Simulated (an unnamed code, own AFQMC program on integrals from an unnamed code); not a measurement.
# CHGe (doublet): AFQMC on the coupled-cluster ladder, cc-pVTZ

Aim: compute CHGe (doublet) with auxiliary-field quantum Monte Carlo on the same integrals as coupled cluster, and set the energies side by side.

Program: unnamed code, Gaussian basis, and an in-house AFQMC program on its integrals; all values are calculated. Level of theory: cc-pVTZ, frozen cores. These are calculated values, not measurements.

The runs, in order: PBE (unrestricted); r2SCAN (unrestricted); PBE0 (unrestricted); CCSD(T) on UHF; B3LYP (unrestricted); wB97M-V (unrestricted); CCSDT(Q) on UHF; B2PLYP (unrestricted); CCSD(T) on UHF; CCSD(T) on UHF; Phaseless AFQMC, CISD trial on UHF; Phaseless AFQMC, single-determinant trial on UHF; Free-projection AFQMC, CISD trial on UHF.

## (1) The system

The geometry is a PBE0/def2-TZVP stationary point (not a proven minimum). No spin-orbit coupling is included. The filled d shell of Ge may be among the frozen orbitals whatever the setting's name suggests; the logs give the count.

3 atoms, charge 0, spin multiplicity 2.

Atoms are counted from 1 here; the program's logs count them from 0.

Bond lengths: Ge1–C2 1.782 Å, Ge1–H3 1.541 Å. Angles: C2–Ge1–H3 180.0°.

## (2) PBE (unrestricted)

The input, in.yaml:

```yaml
crystal:
  periodic: [false, false, false]
  atoms:
    - {symbol: Ge, position_ang: [0.000000, 0.000000, 0.080265]}
    - {symbol: C, position_ang: [0.000000, 0.000000, -1.701841]}
    - {symbol: H, position_ang: [0.000000, 0.000000, 1.621576]}
basis:
  gaussian: {orbitals: cc-pVTZ}
magnetization: {spin_polarized: true, initial_magnetization: 1}
hamiltonian: {xc: {name: PBE}}
output: {orbitals: {seedname: orbitals}}
```

Run with:

```bash
dft run in.yaml --threads 1 --pin off --events-out ev --progress --plain --max-ram 5632MiB --backend cpu
```

Output:

```text
Functional definition: PBE
  name "PBE"
  cite "Perdew, Burke & Ernzerhof, Phys. Rev. Lett. 77, 3865 (1996) doi:10.1103/PhysRevLett.77.3865"
  parent pbe
  parameter kappa = 0.804
  parameter beta = 0.06672455060314922
  exchange = pbe_x(kappa = kappa, mu = beta*pi^2/3)
  correlation = pbe_c(beta = beta)
581 factors; their error is unknown
mean field evaluation 1: about -57544.7029 eV, gradient 4.6e1 eV
mean field evaluation 2: about -57455.2751 eV, gradient 9.2e1 eV
mean field evaluation 4: about -57555.1294 eV, gradient 1.4e1 eV
mean field evaluation 8: about -57556.6854 eV, gradient 1.5e-1 eV
mean field evaluation 16: about -57556.6783 eV, gradient 3.3e-4 eV
mean field evaluation 32: about -57556.6783 eV, gradient 3.2e-3 eV
mean field -57556.67830581 eV, -2115.1689144206 hartree, gradient 1.2e-5 eV, S^2 0.753182; 8 other end points of the search recorded, 0 dependent functions left out
reference -57556.67833607 eV, -2115.1689155326 hartree; 20, 19 occupied and 67, 68 virtual orbitals, 581 factors
Total energy: -57556.67833607 eV, -2115.1689155326 hartree
```

Wall time 4.2 s (1 thread of AMD EPYC 7R13 (Zen 3), shared host); peak memory 0.72 GiB.

From the report: ⟨S²⟩ of the determinant 0.753 (pure doublet: 0.75).

## (3) r2SCAN (unrestricted)

Changes to in.yaml since step 2:

```diff
@@ -9,3 +9,2 @@
 magnetization: {spin_polarized: true, initial_magnetization: 1}
-hamiltonian: {xc: {name: PBE}}
-output: {orbitals: {seedname: orbitals}}
+hamiltonian: {xc: {name: r2SCAN}}
```

Same command.

Output (excerpt; [...] marks lines left out):

```text
Functional definition: r2SCAN
  name "r2SCAN"
  cite "Furness, Kaplan, Ning, Perdew & Sun, J. Phys. Chem. Lett. 11, 8208 (2020) doi:10.1021/acs.jpclett.0c02405"
  cite "Furness, Kaplan, Ning, Perdew & Sun, J. Phys. Chem. Lett. 11, 9248 (2020) doi:10.1021/acs.jpclett.0c03077"
  parent r2scan
[...]
581 factors; their error is unknown
[...]
mean field -57565.58201698 eV, -2115.4961197713 hartree, gradient 3.9e-5 eV, S^2 0.757454; 4 other end points of the search recorded, 0 dependent functions left out
reference -57565.58202821 eV, -2115.4961201837 hartree; 20, 19 occupied and 67, 68 virtual orbitals, 581 factors
Total energy: -57565.58202821 eV, -2115.4961201837 hartree
```

It took 6.5 s on 1 thread of AMD EPYC 7R13 (Zen 3), shared host; peak memory 0.72 GiB.

From the report: ⟨S²⟩ of the determinant 0.757 (pure doublet: 0.75).

## (4) PBE0 (unrestricted)

Changes to in.yaml since step 3:

```diff
@@ -9,2 +9,3 @@
 magnetization: {spin_polarized: true, initial_magnetization: 1}
-hamiltonian: {xc: {name: r2SCAN}}
+hamiltonian: {xc: {name: PBE0}}
+output: {orbitals: {seedname: orbitals}}
```

The command is unchanged.

Output:

```text
Functional definition: PBE0
  name "PBE0"
  cite "Adamo & Barone, J. Chem. Phys. 110, 6158 (1999) doi:10.1063/1.478522"
  cite "Perdew, Burke & Ernzerhof, Phys. Rev. Lett. 77, 3865 (1996) doi:10.1103/PhysRevLett.77.3865"
  parent pbe
  parameter a = 0.25
  parameter kappa = 0.804
  parameter beta = 0.06672455060314922
  exchange = (1 - a)*pbe_x(kappa = kappa, mu = beta*pi^2/3) + a*exact_x
  correlation = pbe_c(beta = beta)
647 factors; their error is unknown
mean field evaluation 1: about -57550.6313 eV, gradient 3.5e1 eV
mean field evaluation 2: about -57493.8787 eV, gradient 7.8e1 eV
mean field evaluation 4: about -57557.5333 eV, gradient 3.6e0 eV
mean field evaluation 8: about -57557.8348 eV, gradient 2.3e-1 eV
mean field evaluation 16: about -57557.8350 eV, gradient 4.1e-4 eV
mean field evaluation 32: about -57556.9247 eV, gradient 5.6e0 eV
mean field -57557.83503278 eV, -2115.2114233527 hartree, gradient 2.1e-5 eV, S^2 0.756309; 3 other end points of the search recorded, 0 dependent functions left out
reference -57557.83505564 eV, -2115.2114241930 hartree; 20, 19 occupied and 67, 68 virtual orbitals, 647 factors
Total energy: -57557.83505564 eV, -2115.2114241930 hartree
```

Wall time 3.6 s (1 thread of AMD EPYC 7R13 (Zen 3), shared host); peak memory 0.72 GiB.

From the report: ⟨S²⟩ of the determinant 0.756 (pure doublet: 0.75).

## (5) CCSD(T) on UHF

Changes to in.yaml since step 4:

```diff
@@ -9,3 +9,2 @@
 magnetization: {spin_polarized: true, initial_magnetization: 1}
-hamiltonian: {xc: {name: PBE0}}
-output: {orbitals: {seedname: orbitals}}
+correlation: {method: ccsd_t, electrons: outside_noble_gas, hamiltonian_folder: ham}
```

Run with:

```bash
dft run in.yaml --threads 1 --pin off --events-out ev --progress --plain --max-ram 16896MiB --backend cuda --devices 0, --max-vram 18GiB
```

Output (excerpt; [...] marks lines left out):

```text
Functional definition: HF
  name "HF"
  cite "Fock, Z. Phys. 61, 126 (1930) doi:10.1007/BF01340294"
  parent pbe
[...]
540 factors; integrals over basis functions are off by at most 1.1e-3 eV
[...]
mean field -57515.11126058 eV, -2113.6413536837 hartree, gradient 1.8e-6 eV, S^2 2.168191; 21 other end points of the search recorded, 0 dependent functions left out
determinant -57515.11126058 eV, -2113.6413536837 hartree, with singles and doubles -57520.92164812 eV, -2113.8548814875 hartree
determinant -57515.09120922 eV, -2113.6406168097 hartree, with singles and doubles -57521.96440433 eV, -2113.8932020712 hartree
determinant -57515.03909575 eV, -2113.6387016752 hartree, with singles and doubles -57521.93786765 eV, -2113.8922268664 hartree
determinant -57514.75538314 eV, -2113.6282754291 hartree, with singles and doubles -57522.05423036 eV, -2113.8965031169 hartree
[...]
determinant -57515.11126058 eV, -2113.6413536837 hartree, with singles and doubles -57520.99802402 eV, -2113.8576882500 hartree
determinant -57515.09120922 eV, -2113.6406168097 hartree, with singles and doubles -57521.92114992 eV, -2113.8916125010 hartree
determinant -57515.03909575 eV, -2113.6387016752 hartree, with singles and doubles -57521.90081698 eV, -2113.8908652793 hartree
determinant -57514.75538314 eV, -2113.6282754291 hartree, with singles and doubles -57521.94173027 eV, -2113.8923688151 hartree
15 core orbitals not correlated: weight in the atoms' cores, before any rotation towards them, 0.998 or more for the frozen orbitals, at most 0.001 for the correlated occupied ones
reference -57514.75538314 eV, -2113.6282754291 hartree; 5, 4 occupied and 67, 68 virtual orbitals, 540 factors
second order -6.67496136 eV of doubles, -0.00000000 eV of singles
cycle   1  -7.18634939 eV  change   -2.3e-6 eV  update   2.3e-6
perturbative correction -0.51288056 eV, -0.0188480130 hartree
Total energy: -57522.45461310 eV, -2113.9112169112 hartree
```

It took 18 s on 1 × NVIDIA H100 80GB HBM3 with 1 thread of AMD EPYC 7R13 (Zen 3), shared host; peak host memory 0.84 GiB.

From the report: ⟨S²⟩ of the determinant 0.762 (pure doublet: 0.75); correlation -7.6992 eV; T1 0.037; largest double amplitude 0.14.

This run also writes the integrals to the folder ham.

## (6) B3LYP (unrestricted)

Changes to in.yaml since step 5:

```diff
@@ -9,2 +9,2 @@
 magnetization: {spin_polarized: true, initial_magnetization: 1}
-correlation: {method: ccsd_t, electrons: outside_noble_gas, hamiltonian_folder: ham}
+hamiltonian: {xc: {name: B3LYP}}
```

Run with:

```bash
dft run in.yaml --threads 1 --pin off --events-out ev --progress --plain --max-ram 5632MiB --backend cpu
```

Output (excerpt; [...] marks lines left out):

```text
Functional definition: B3LYP
  name "B3LYP"
  cite "Stephens, Devlin, Chabalowski & Frisch, J. Phys. Chem. 98, 11623 (1994) doi:10.1021/j100096a001"
  cite "Becke, Phys. Rev. A 38, 3098 (1988) doi:10.1103/PhysRevA.38.3098"
  cite "Lee, Yang & Parr, Phys. Rev. B 37, 785 (1988) doi:10.1103/PhysRevB.37.785"
  cite "Vosko, Wilk & Nusair, Can. J. Phys. 58, 1200 (1980) doi:10.1139/p80-159"
[...]
638 factors; their error is unknown
[...]
mean field -57567.77259783 eV, -2115.5766221324 hartree, gradient 3.7e-5 eV, S^2 0.754968; 4 other end points of the search recorded, 0 dependent functions left out
reference -57567.77278619 eV, -2115.5766290545 hartree; 20, 19 occupied and 67, 68 virtual orbitals, 638 factors
Total energy: -57567.77278619 eV, -2115.5766290545 hartree
```

Run time: 3.7 s. Hardware: 1 thread of AMD EPYC 7R13 (Zen 3), shared host; peak memory 0.72 GiB.

From the report: ⟨S²⟩ of the determinant 0.755 (pure doublet: 0.75).

## (7) wB97M-V (unrestricted)

Changes to in.yaml since step 6:

```diff
@@ -9,2 +9,3 @@
 magnetization: {spin_polarized: true, initial_magnetization: 1}
-hamiltonian: {xc: {name: B3LYP}}
+hamiltonian: {xc: {name: wB97M-V}}
+output: {orbitals: {seedname: orbitals}}
```

The command is unchanged.

Output (excerpt; [...] marks lines left out):

```text
Functional definition: wB97M-V
  name "wB97M-V"
  cite "Mardirossian & Head-Gordon, J. Chem. Phys. 144, 214110 (2016) doi:10.1063/1.4952647"
  cite "Becke, J. Chem. Phys. 107, 8554 (1997) doi:10.1063/1.475007"
  cite "Vydrov & Van Voorhis, J. Chem. Phys. 133, 244103 (2010) doi:10.1063/1.3521275"
  # Of w^i u^j: cxij and so on, Table III.
[...]
  gx(w, u) = 1 - cx + cx01*u + cx10*w
  gss(w, u) = css00 + css04*u^4 + css10*w + css20*w^2 + css43*w^4*u^3
  gos(w, u) = cos00 + cos10*w + (cos20 + cos21*u)*w^2 + (cos60 + cos61*u)*w^6
[...]
      + integral(e_c_pw_mod_opposite_spin*gos(b97_w_opposite, b97_u_opposite)) + vv10(b, c)
631 factors; their error is unknown
130 factors; integrals over basis functions are off by at most 1.2e-4 eV
[...]
mean field -57562.67137913 eV, -2115.3891558031 hartree, gradient 9.4e-6 eV, S^2 0.765217; 3 other end points of the search recorded, 0 dependent functions left out
reference -57562.67141379 eV, -2115.3891570767 hartree; 20, 19 occupied and 67, 68 virtual orbitals, 631 factors
Total energy: -57562.67141379 eV, -2115.3891570767 hartree
```

It took 16 s on 1 thread of AMD EPYC 7R13 (Zen 3), shared host; peak memory 0.72 GiB.

From the report: ⟨S²⟩ of the determinant 0.765 (pure doublet: 0.75).

## (8) CCSDT(Q) on UHF

Changes to in.yaml since step 7:

```diff
@@ -9,3 +9,2 @@
 magnetization: {spin_polarized: true, initial_magnetization: 1}
-hamiltonian: {xc: {name: wB97M-V}}
-output: {orbitals: {seedname: orbitals}}
+correlation: {method: ccsdt_q, electrons: outside_noble_gas}
```

Run with:

```bash
dft run in.yaml --threads 1 --pin off --events-out ev --progress --plain --max-ram 16896MiB --backend cuda --devices 0, --max-vram 18GiB
```

Output (excerpt; [...] marks lines left out):

```text
Functional definition: HF
  name "HF"
  cite "Fock, Z. Phys. 61, 126 (1930) doi:10.1007/BF01340294"
  parent pbe
[...]
1001 factors; integrals over basis functions are off by at most 2.7e-7 eV
[...]
mean field -57515.11130173 eV, -2113.6413551958 hartree, gradient 2.2e-6 eV, S^2 2.168192; 21 other end points of the search recorded, 0 dependent functions left out
determinant -57515.11130173 eV, -2113.6413551958 hartree, with singles and doubles -57520.92170240 eV, -2113.8548834822 hartree
determinant -57515.09124786 eV, -2113.6406182298 hartree, with singles and doubles -57521.96446004 eV, -2113.8932041187 hartree
determinant -57515.03913456 eV, -2113.6387031015 hartree, with singles and doubles -57521.93792125 eV, -2113.8922288362 hartree
determinant -57514.75541837 eV, -2113.6282767238 hartree, with singles and doubles -57522.05429175 eV, -2113.8965053729 hartree
[...]
determinant -57515.09124786 eV, -2113.6406182298 hartree, with singles and doubles -57521.92118852 eV, -2113.8916139194 hartree
determinant -57515.03913456 eV, -2113.6387031015 hartree, with singles and doubles -57521.90085509 eV, -2113.8908666800 hartree
determinant -57514.75541837 eV, -2113.6282767238 hartree, with singles and doubles -57521.94177027 eV, -2113.8923702851 hartree
15 core orbitals not correlated: weight in the atoms' cores, before any rotation towards them, 0.998 or more for the frozen orbitals, at most 0.001 for the correlated occupied ones
reference -57514.75541837 eV, -2113.6282767238 hartree; 5, 4 occupied and 67, 68 virtual orbitals, 1001 factors
second order -6.67499301 eV of doubles, -0.00000000 eV of singles
cycle   1  -6.71283074 eV  change   -3.8e-2 eV  update   1.4e-1
[...]
cycle  22  -7.72348005 eV  change   -8.4e-7 eV  update   5.8e-7
perturbative correction -0.06593886 eV, -0.0024232083 hartree
Total energy: -57522.54483728 eV, -2113.9145325889 hartree
```

It took 17 s on 1 × NVIDIA H100 80GB HBM3 with 1 thread of AMD EPYC 7R13 (Zen 3), shared host; peak host memory 0.87 GiB.

From the report: ⟨S²⟩ of the determinant 0.762 (pure doublet: 0.75); correlation -7.7894 eV; T1 0.038; largest double amplitude 0.16.

## (9) B2PLYP (unrestricted)

Changes to in.yaml since step 8:

```diff
@@ -9,2 +9,3 @@
 magnetization: {spin_polarized: true, initial_magnetization: 1}
-correlation: {method: ccsdt_q, electrons: outside_noble_gas}
+hamiltonian: {xc: {name: B2PLYP}}
+correlation: {electrons: outside_noble_gas}
```

Run with:

```bash
dft run in.yaml --threads 1 --pin off --events-out ev --progress --plain --max-ram 5632MiB --backend cpu
```

Output (excerpt; [...] marks lines left out):

```text
Functional definition: B2PLYP
  name "B2PLYP"
  cite "Grimme, J. Chem. Phys. 124, 034108 (2006) doi:10.1063/1.2148954"
  cite "Becke, Phys. Rev. A 38, 3098 (1988) doi:10.1103/PhysRevA.38.3098"
  cite "Lee, Yang & Parr, Phys. Rev. B 37, 785 (1988) doi:10.1103/PhysRevB.37.785"
[...]
540 factors; integrals over basis functions are off by at most 1.1e-3 eV
[...]
mean field -57551.93503408 eV, -2114.9946023997 hartree, gradient 2.8e-6 eV, S^2 0.871739; 6 other end points of the search recorded, 0 dependent functions left out
15 core orbitals not correlated: weight in the atoms' cores, before any rotation towards them, 0.998 or more for the frozen orbitals, at most 0.002 for the correlated occupied ones
reference -57551.93515339 eV, -2114.9946067844 hartree; 5, 4 occupied and 67, 68 virtual orbitals, 540 factors
second order -8.65504231 eV of doubles, -0.00000000 eV of singles
Total energy: -57554.27201482 eV, -2115.0804848577 hartree
```

Wall time 7 s (1 thread of AMD EPYC 7R13 (Zen 3), shared host); peak memory 0.72 GiB.

From the report: ⟨S²⟩ of the determinant 0.872 (pure doublet: 0.75).

## (10) CCSD(T) on UHF

Changes to in.yaml since step 9:

```diff
@@ -7,5 +7,4 @@
 basis:
-  gaussian: {orbitals: cc-pVTZ}
+  gaussian: {orbitals: def2-TZVPP}
 magnetization: {spin_polarized: true, initial_magnetization: 1}
-hamiltonian: {xc: {name: B2PLYP}}
-correlation: {electrons: outside_noble_gas}
+correlation: {method: ccsd_t, electrons: outside_noble_gas}
```

Run with:

```bash
dft run in.yaml --threads 1 --pin off --events-out ev --progress --plain --max-ram 16896MiB --backend cuda --devices 0, --max-vram 18GiB
```

Output (excerpt; [...] marks lines left out):

```text
Functional definition: HF
  name "HF"
  cite "Fock, Z. Phys. 61, 126 (1930) doi:10.1007/BF01340294"
  parent pbe
[...]
594 factors; integrals over basis functions are off by at most 1.3e-3 eV
[...]
mean field -57514.07003632 eV, -2113.6030893979 hartree, gradient 1.8e-6 eV, S^2 2.168242; 23 other end points of the search recorded, 0 dependent functions left out
determinant -57514.07003632 eV, -2113.6030893979 hartree, with singles and doubles -57519.89520524 eV, -2113.8171604074 hartree
determinant -57514.05471778 eV, -2113.6025264519 hartree, with singles and doubles -57520.92428975 eV, -2113.8549785654 hartree
determinant -57513.99608209 eV, -2113.6003716300 hartree, with singles and doubles -57520.89717594 eV, -2113.8539821512 hartree
determinant -57513.71415530 eV, -2113.5900110118 hartree, with singles and doubles -57521.01469046 eV, -2113.8583007301 hartree
[...]
determinant -57514.07003632 eV, -2113.6030893979 hartree, with singles and doubles -57519.95833842 eV, -2113.8194805089 hartree
determinant -57514.05471778 eV, -2113.6025264519 hartree, with singles and doubles -57520.87859808 eV, -2113.8532994275 hartree
determinant -57513.99608209 eV, -2113.6003716300 hartree, with singles and doubles -57520.85808381 eV, -2113.8525455422 hartree
determinant -57513.71415530 eV, -2113.5900110118 hartree, with singles and doubles -57520.89946216 eV, -2113.8540661685 hartree
15 core orbitals not correlated: weight in the atoms' cores, before any rotation towards them, 0.998 or more for the frozen orbitals, at most 0.001 for the correlated occupied ones
reference -57513.71415530 eV, -2113.5900110118 hartree; 5, 4 occupied and 73, 74 virtual orbitals, 594 factors
second order -6.67535073 eV of doubles, -0.00000000 eV of singles
cycle   1  -7.18530916 eV  change   -2.3e-6 eV  update   2.1e-6
perturbative correction -0.51192172 eV, -0.0188127763 hartree
Total energy: -57521.41138619 eV, -2113.8728790294 hartree
```

Run time: 23 s. Hardware: 1 × NVIDIA H100 80GB HBM3 with 1 thread of AMD EPYC 7R13 (Zen 3), shared host; peak host memory 0.84 GiB.

From the report: ⟨S²⟩ of the determinant 0.763 (pure doublet: 0.75); correlation -7.6972 eV; T1 0.036; largest double amplitude 0.14.

## (11) CCSD(T) on UHF

Changes to in.yaml since step 10:

```diff
@@ -7,3 +7,3 @@
 basis:
-  gaussian: {orbitals: def2-TZVPP}
+  gaussian: {orbitals: "def2-QZVPP.json"}
 magnetization: {spin_polarized: true, initial_magnetization: 1}
```

Same command.

Output (excerpt; [...] marks lines left out):

```text
Functional definition: HF
  name "HF"
  cite "Fock, Z. Phys. 61, 126 (1930) doi:10.1007/BF01340294"
  parent pbe
[...]
1137 factors; integrals over basis functions are off by at most 1.2e-3 eV
[...]
mean field -57515.25507027 eV, -2113.6466385924 hartree, gradient 2.3e-6 eV, S^2 2.169240; 22 other end points of the search recorded, 0 dependent functions left out
determinant -57515.25507027 eV, -2113.6466385924 hartree, with singles and doubles -57521.38775392 eV, -2113.8720105596 hartree
determinant -57515.24515012 eV, -2113.6462740334 hartree, with singles and doubles -57522.46826168 eV, -2113.9117184874 hartree
determinant -57515.18977175 eV, -2113.6442389161 hartree, with singles and doubles -57522.45557559 eV, -2113.9112522821 hartree
determinant -57514.91043216 eV, -2113.6339733753 hartree, with singles and doubles -57522.57739105 eV, -2113.9157289176 hartree
[...]
determinant -57515.25507027 eV, -2113.6466385924 hartree, with singles and doubles -57521.41544507 eV, -2113.8730281907 hartree
determinant -57515.24515012 eV, -2113.6462740334 hartree, with singles and doubles -57522.35126068 eV, -2113.9074187798 hartree
determinant -57515.18977175 eV, -2113.6442389161 hartree, with singles and doubles -57522.33238344 eV, -2113.9067250540 hartree
determinant -57514.91043216 eV, -2113.6339733753 hartree, with singles and doubles -57522.37463634 eV, -2113.9082778196 hartree
15 core orbitals not correlated: weight in the atoms' cores, before any rotation towards them, 0.998 or more for the frozen orbitals, at most 0.001 for the correlated occupied ones
reference -57514.91043216 eV, -2113.6339733753 hartree; 5, 4 occupied and 156, 157 virtual orbitals, 1137 factors
second order -7.04947773 eV of doubles, -0.00000000 eV of singles
cycle   1  -7.46420793 eV  change   -3.8e-6 eV  update   2.7e-6
perturbative correction -0.54395319 eV, -0.0199899111 hartree
Total energy: -57522.91859328 eV, -2113.9282678686 hartree
```

It took 27 s on 1 × NVIDIA H100 80GB HBM3 with 1 thread of AMD EPYC 7R13 (Zen 3), shared host; peak host memory 1 GiB.

From the report: ⟨S²⟩ of the determinant 0.763 (pure doublet: 0.75); correlation -8.0082 eV; T1 0.036; largest double amplitude 0.12.

(Continued in part 2 of 2.)
